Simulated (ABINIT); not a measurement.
Runs of ABINIT 10.8.3 (patched build) on LiRh. Symmetry: P-6m2, No. 187, hexagonal system. The conventional cell has a = 2.652 Å, b = 2.652 Å, c = 4.327 Å, α = 90.00°, β = 90.00°, γ = 120.00°. Rh (site symmetry -6m2) has 6 Li at 2.65 Å and 6 Rh at 2.65 Å as nearest neighbours. Li (site symmetry -6m2) is surrounded by 6 Rh at 2.65 Å and 6 Li at 2.65 Å. The cell comes from a database or a generator and needn't be the stable form of this composition.

```csv
task,level,potentials or basis,cutoff (eV),fine-grid cutoff,gap on the mesh (eV),pressure (GPa),V0 of scaled cells (Å³/atom),B0 (GPa)
equation of state,LDA-VWN,PseudoDojo NC SR LDA v0.4.1 standard,1252,-,-,-,12.50,(a)
equation of state,LDA-Teter,PseudoDojo NC SR LDA v0.4.1 standard,1252,-,-,-,12.51,142
band structure,LDA-VWN,PseudoDojo NC SR LDA v0.4.1 standard,1252,-,none,(b),-,-
band structure,r2SCAN,JTH PAW LDA v2.0,517,1034.03 eV,none,-1.3,-,-
```

Alike in all rows: no spin polarisation; cell as given; k mesh 11 × 11 × 6; smearing fermi-dirac 0.05 eV.

Estimate the missing entries.

(a) 143; (b) -6.7.

Caveats: pressures at fixed basis lie under the slope of the energies (some runs); the cell was scaled at fixed shape and fractional positions, which overstates the stiffness of a crystal with free parameters, most of all of layers and chains (some runs); the PAW data sets were made with another functional, which shifts forces and pressure a little (some runs).

A k mesh can miss the band edges, and the runs leave out spin-orbit coupling on Rh.

A gap of «none» marks a metal or a gap under the smearing width.

Wall times with 2 atoms in the input: LDA-VWN band structure, 85 s; r2SCAN band structure, 91 s; LDA-Teter equation of state, 5.8 min; LDA-VWN equation of state, 5.8 min. They ran on one thread of Arm Neoverse V2. Launch command: `abinit run.abi > log 2>&1`. This isn't a like-for-like benchmark. The hosts were shared with other jobs.
